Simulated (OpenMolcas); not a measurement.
# Os³⁺ among point charges: CASSCF and CASPT2 levels and susceptibility, part 2 of 2

Aim: the splitting of the states of Os³⁺ in the field of 6 point charges, its lowest levels with spin-orbit coupling and its magnetic susceptibility.

OpenMolcas 26.06; ANO-RCC-VDZP, DKH2, active space 5 electrons in 5 orbitals (5d), orbitals: per spin and parity. Surroundings: 6 point charges of -1 e arranged as an octahedron (Oh), 2.37 Å from the ion.

## Step 7: CASPT2: IPEA 0.25, imaginary shift 0.1 (closed shells correlated: 5s 5p)

File a.inp:

```
>>> COPY JOB001 $Project.JobIph
&CASPT2
Multistate=1 1
Frozen=14 16
IPEA=0.25
Imaginary=0.1
MaxIter=60
WThr=0.0 0.3 0.05
PrWF=0.5
NoMix
>>> COPY JOB002 $Project.JobIph
&CASPT2
Multistate=24 1 2 3 4 5 6 7 8 9 10 11 12 13 14 15 16 17 18 19 20 21 22
23 24
NoMult
Frozen=14 16
IPEA=0.25
Imaginary=0.1
MaxIter=60
WThr=0.0 0.3 0.05
PrWF=0.5
NoMix
>>> COPY JOB003 $Project.JobIph
&CASPT2
Multistate=75 1 2 3 4 5 6 7 8 9 10 11 12 13 14 15 16 17 18 19 20 21 22
23 24 25 26 27 28 29 30 31 32 33 34 35 36 37 38 39 40 41 42 43 44 45 46
47 48 49 50 51 52 53 54 55 56 57 58 59 60 61 62 63 64 65 66 67 68 69 70
71 72 73 74 75
NoMult
Frozen=14 16
IPEA=0.25
Imaginary=0.1
MaxIter=60
WThr=0.0 0.3 0.05
PrWF=0.5
NoMix
```

Output:

```text
Orbital specifications:
      -----------------------

      Symmetry species                           1   2
                                                ag  au
      Frozen orbitals                           14  16
      Inactive orbitals                          1   3
      Active orbitals                            5   0
      Secondary orbitals                        16  13
      Deleted orbitals                           0   0
      Number of basis functions                 36  32
Type of calculation                        SS-CASPT2
      Fock operator                              state-specific
      IPEA shift                                 0.25
      Real shift                                 0.00
      Imaginary shift                            0.10
      The input orbitals will be transformed to quasi-canonical
Reference energy:      -17239.8355515612
      E2 (Non-variational):      -0.2036064433
      Shift correction:          -0.0000754600
      E2 (Variational):          -0.2036819032
      Total energy:          -17240.0392334644
      Residual norm:              0.0000001053
      Reference weight:           0.96479
      Contributions to the CASPT2 correlation energy
      Active & Virtual Only:         -0.0362835327
      One Inactive Excited:          -0.1034213105
      Two Inactive Excited:          -0.0639016000
::    CASPT2 Root  1     Total energy: -17240.03923346
Orbital specifications:
      -----------------------

      Symmetry species                           1   2
                                                ag  au
      Frozen orbitals                           14  16
      Inactive orbitals                          1   3
      Active orbitals                            5   0
      Secondary orbitals                        16  13
      Deleted orbitals                           0   0
      Number of basis functions                 36  32
Type of calculation                        SS-CASPT2
      Fock operator                              state-specific
      IPEA shift                                 0.25
      Real shift                                 0.00
      Imaginary shift                            0.10
      The input orbitals will be transformed to quasi-canonical
Reference energy:      -17239.7296151657
      E2 (Non-variational):      -0.2120604625
      Shift correction:          -0.0001358259
      E2 (Variational):          -0.2121962884
      Total energy:          -17239.9418114542
      Residual norm:              0.0000002185
      Reference weight:           0.96074
      Contributions to the CASPT2 correlation energy
      Active & Virtual Only:         -0.0421649208
      One Inactive Excited:          -0.1041446644
      Two Inactive Excited:          -0.0657508773
Reference energy:      -17239.7296151657
      E2 (Non-variational):      -0.2114899109
      Shift correction:          -0.0001370446
      E2 (Variational):          -0.2116269555
      Total energy:          -17239.9412421212
      Residual norm:              0.0000003009
      Reference weight:           0.96103
      Contributions to the CASPT2 correlation energy
      Active & Virtual Only:         -0.0418574801
      One Inactive Excited:          -0.1040013486
      Two Inactive Excited:          -0.0656310823
::    CASPT2 Root  1     Total energy: -17239.94181145
::    CASPT2 Root  2     Total energy: -17239.94124212
::    CASPT2 Root  3     Total energy: -17239.94186258
::    CASPT2 Root  4     Total energy: -17239.93527707
::    CASPT2 Root  5     Total energy: -17239.93534342
::    CASPT2 Root  6     Total energy: -17239.93523837
::    CASPT2 Root  7     Total energy: -17239.93336616
::    CASPT2 Root  8     Total energy: -17239.93324405
::    CASPT2 Root  9     Total energy: -17239.93240443
::    CASPT2 Root 10     Total energy: -17239.91701891
::    CASPT2 Root 11     Total energy: -17239.91720030
::    CASPT2 Root 12     Total energy: -17239.91718465
::    CASPT2 Root 13     Total energy: -17239.90968031
::    CASPT2 Root 14     Total energy: -17239.90979768
::    CASPT2 Root 15     Total energy: -17239.90919701
::    CASPT2 Root 16     Total energy: -17239.91441700
::    CASPT2 Root 17     Total energy: -17239.91443719
::    CASPT2 Root 18     Total energy: -17239.86672056
::    CASPT2 Root 19     Total energy: -17239.86674016
::    CASPT2 Root 20     Total energy: -17239.86672298
::    CASPT2 Root 21     Total energy: -17239.86466734
::    CASPT2 Root 22     Total energy: -17239.86072621
::    CASPT2 Root 23     Total energy: -17239.86073394
::    CASPT2 Root 24     Total energy: -17239.86083278
Orbital specifications:
      -----------------------

      Symmetry species                           1   2
                                                ag  au
      Frozen orbitals                           14  16
      Inactive orbitals                          1   3
      Active orbitals                            5   0
      Secondary orbitals                        16  13
      Deleted orbitals                           0   0
      Number of basis functions                 36  32
Type of calculation                        SS-CASPT2
      Fock operator                              state-specific
      IPEA shift                                 0.25
      Real shift                                 0.00
      Imaginary shift                            0.10
      The input orbitals will be transformed to quasi-canonical
Reference energy:      -17239.6840770135
      E2 (Non-variational):      -0.2117972677
      Shift correction:          -0.0000925198
      E2 (Variational):          -0.2118897875
      Total energy:          -17239.8959668010
      Residual norm:              0.0000006546
      Reference weight:           0.96230
      Contributions to the CASPT2 correlation energy
      Active & Virtual Only:         -0.0410456566
      One Inactive Excited:          -0.1070906212
      Two Inactive Excited:          -0.0636609900
Reference energy:      -17239.6840770135
      E2 (Non-variational):      -0.2117935166
      Shift correction:          -0.0000926072
      E2 (Variational):          -0.2118861238
      Total energy:          -17239.8959631373
      Residual norm:              0.0000006581
      Reference weight:           0.96230
      Contributions to the CASPT2 correlation energy
      Active & Virtual Only:         -0.0410616343
      One Inactive Excited:          -0.1070643933
      Two Inactive Excited:          -0.0636674890
::    CASPT2 Root  1     Total energy: -17239.89596680
::    CASPT2 Root  2     Total energy: -17239.89596314
::    CASPT2 Root  3     Total energy: -17239.89588303
::    CASPT2 Root  4     Total energy: -17239.89121314
::    CASPT2 Root  5     Total energy: -17239.88968341
::    CASPT2 Root  6     Total energy: -17239.88955635
::    CASPT2 Root  7     Total energy: -17239.88957433
::    CASPT2 Root  8     Total energy: -17239.88798882
::    CASPT2 Root  9     Total energy: -17239.88781960
::    CASPT2 Root 10     Total energy: -17239.88786057
::    CASPT2 Root 11     Total energy: -17239.88557909
::    CASPT2 Root 12     Total energy: -17239.88555621
::    CASPT2 Root 13     Total energy: -17239.88305002
::    CASPT2 Root 14     Total energy: -17239.87918911
::    CASPT2 Root 15     Total energy: -17239.87923762
::    CASPT2 Root 16     Total energy: -17239.87929351
::    CASPT2 Root 17     Total energy: -17239.87585768
::    CASPT2 Root 18     Total energy: -17239.87589431
::    CASPT2 Root 19     Total energy: -17239.86867203
::    CASPT2 Root 20     Total energy: -17239.86866462
::    CASPT2 Root 21     Total energy: -17239.86866593
::    CASPT2 Root 22     Total energy: -17239.86226750
::    CASPT2 Root 23     Total energy: -17239.86289282
::    CASPT2 Root 24     Total energy: -17239.86289681
::    CASPT2 Root 25     Total energy: -17239.86010692
::    CASPT2 Root 26     Total energy: -17239.85449683
::    CASPT2 Root 27     Total energy: -17239.85433814
::    CASPT2 Root 28     Total energy: -17239.85437370
::    CASPT2 Root 29     Total energy: -17239.85423437
::    CASPT2 Root 30     Total energy: -17239.85440926
```

This run took 9.6 s in all on 1 thread, shared host.

SS-CASPT2: lowest energy less the reference's lowest, -0.2037 hartree; reference weights 0.950 to 0.965.

States without spin-orbit coupling:

| state | degeneracy | E (cm-1) | free-ion L (%) |
| --- | --- | --- | --- |
| 6A1 | 1 | 0 | S (100) |
| 4T1 | 3 | 21420 | G (78) |
| 4T2 | 3 | 22814 | G (98) |
| 4E | 2 | 23249 | G (100) |
| 4A1 | 1 | 23446 | G (100) |
| 4T2 | 3 | 26798 | D (95) |
| 4E | 2 | 27392 | D (100) |
| 4T1 | 3 | 28460 | P (78) |
| 2T2 | 3 | 31450 | I (69) |
| 2A2 | 1 | 32487 | I (83) |
| 2T1 | 3 | 32840 | I (87) |
| 2T2 | 3 | 33216 | I (89) |
| 2E | 2 | 33726 | I (96) |
| 2A1 | 1 | 34278 | I (100) |
| 2T2 | 3 | 35114 | D (50) |
| 2E | 2 | 35853 | D (79) |
| 2T1 | 3 | 37435 | F (72) |
| 4T1 | 3 | 37861 | F (99) |
| 4A2 | 1 | 38313 | F (100) |
| 2T2 | 3 | 38748 | F (31) |
| 4T2 | 3 | 39169 | F (94) |
| 2A2 | 1 | 39314 | F (84) |
| 2T1 | 3 | 40566 | H (77) |
| 2E | 2 | 40583 | G (57) |

With spin-orbit coupling:

```json
{"E (cm-1)": "0", "Degeneracy": "2", "Label": "Γ7", "2S+1": "6", "g": "3.23 3.23 3.23"}
{"E (cm-1)": "49", "Degeneracy": "4", "Label": "Γ8", "2S+1": "6", "g": ""}
{"E (cm-1)": "15860", "Degeneracy": "2", "Label": "Γ7", "2S+1": "4", "g": "1.96 1.96 1.96"}
{"E (cm-1)": "17820", "Degeneracy": "4", "Label": "Γ8", "2S+1": "4", "g": ""}
{"E (cm-1)": "21290", "Degeneracy": "4", "Label": "Γ8", "2S+1": "4", "g": ""}
{"E (cm-1)": "21560", "Degeneracy": "2", "Label": "Γ7", "2S+1": "4", "g": "2.84 2.84 2.84"}
{"E (cm-1)": "21870", "Degeneracy": "2", "Label": "Γ6", "2S+1": "4", "g": "1.08 1.08 1.08"}
{"E (cm-1)": "21910", "Degeneracy": "4", "Label": "Γ8", "2S+1": "4", "g": ""}
{"E (cm-1)": "22970", "Degeneracy": "4", "Label": "Γ8", "2S+1": "4", "g": ""}
{"E (cm-1)": "23190", "Degeneracy": "2", "Label": "Γ7", "2S+1": "4", "g": "3.54 3.54 3.54"}
{"E (cm-1)": "23520", "Degeneracy": "2", "Label": "Γ6", "2S+1": "4", "g": "3.84 3.84 3.84"}
{"E (cm-1)": "23680", "Degeneracy": "4", "Label": "Γ8", "2S+1": "4", "g": ""}
{"E (cm-1)": "23950", "Degeneracy": "2", "Label": "Γ6", "2S+1": "4", "g": "1.81 1.81 1.81"}
{"E (cm-1)": "24370", "Degeneracy": "4", "Label": "Γ8", "2S+1": "4", "g": ""}
{"E (cm-1)": "24460", "Degeneracy": "4", "Label": "Γ8", "2S+1": "4", "g": ""}
{"E (cm-1)": "24720", "Degeneracy": "4", "Label": "Γ8", "2S+1": "4", "g": ""}
{"E (cm-1)": "25230", "Degeneracy": "2", "Label": "Γ7", "2S+1": "4", "g": "2.07 2.07 2.07"}
{"E (cm-1)": "27310", "Degeneracy": "2", "Label": "Γ6", "2S+1": "4", "g": "0.99 0.99 0.99"}
{"E (cm-1)": "27830", "Degeneracy": "2", "Label": "Γ6", "2S+1": "4", "g": "2.18 2.18 2.18"}
{"E (cm-1)": "28510", "Degeneracy": "4", "Label": "Γ8", "2S+1": "4", "g": ""}
{"E (cm-1)": "29550", "Degeneracy": "2", "Label": "Γ7", "2S+1": "4", "g": "3.25 3.25 3.25"}
{"E (cm-1)": "31020", "Degeneracy": "2", "Label": "Γ7", "2S+1": "4", "g": "1.61 1.61 1.61"}
{"E (cm-1)": "31070", "Degeneracy": "4", "Label": "Γ8", "2S+1": "4", "g": ""}
{"E (cm-1)": "32760", "Degeneracy": "2", "Label": "Γ7", "2S+1": "2", "g": "3.45 3.45 3.45"}
```

Powder χT (cm³ K/mol): 1.16 at 2 K, 1.43 at 5 K, 1.88 at 10 K, 2.71 at 20 K, 3.77 at 50 K, 4.03 at 100 K, 4.09 at 150 K, 4.10 at 200 K, 4.11 at 250 K, 4.12 at 300 K.

A ligand-field fit to the states below 45000 cm-1 gives 10Dq = 3296 cm-1, B = 695 cm-1 and C = 3209 cm-1 (C/B = 4.62), with a deviation of 487 cm-1.

## Step 8: The methods side by side

A. CASSCF
B. SS-CASPT2, IPEA 0.25, imaginary shift 0.1 (closed shells correlated: 5s 5p)

| method | ground state | first gap with spin-orbit (cm-1) | χT at 300 K |
| --- | --- | --- | --- |
| A | 6A1 | 37.2 | 4.17 |
| B | 6A1 | 48.6 | 4.12 |

## Step 9: Summary of results

What follows sums up all 2 parts.

| quantity | value |
| --- | --- |
| method | SS-CASPT2, IPEA 0.25, imaginary shift 0.1 (closed shells correlated: 5s 5p) |
| spin-free ground state | 6A1, 1-fold in its orbital part |
| lowest level | 2-fold Γ7, g = 3.23, 3.23, 3.23 |
| next level | 48.6 cm⁻¹ |
| χT at 300 K | 4.12 cm³ K/mol |
| effective moment at 300 K | 5.74 μB |

Cost by method:

| method | time of its own steps | time with the reference |
| --- | --- | --- |
| A. CASSCF | 23 s | 23 s |
| B. SS-CASPT2, IPEA 0.25, imaginary shift 0.1, +5s 5p | 9.6 s | 32 s |

Times are of one thread on a shared host.

In words: An active space of the d shell alone favours high spin; real ions in strong fields can be low spin. A ligand-field fit to the states below 45000 cm-1 gives 10Dq = 3296 cm-1, B = 695 cm-1 and C = 3209 cm-1 (C/B = 4.62), with a deviation of 487 cm-1. CASPT2 does not keep the components of a term degenerate, and the means are used. The field of point charges can differ much from that of real complexes. With metal d orbitals alone active, the gaps between spin states are rough; where two lie within a few thousand cm-1, their order is open. This is an electrostatic model: the charges have no orbitals.
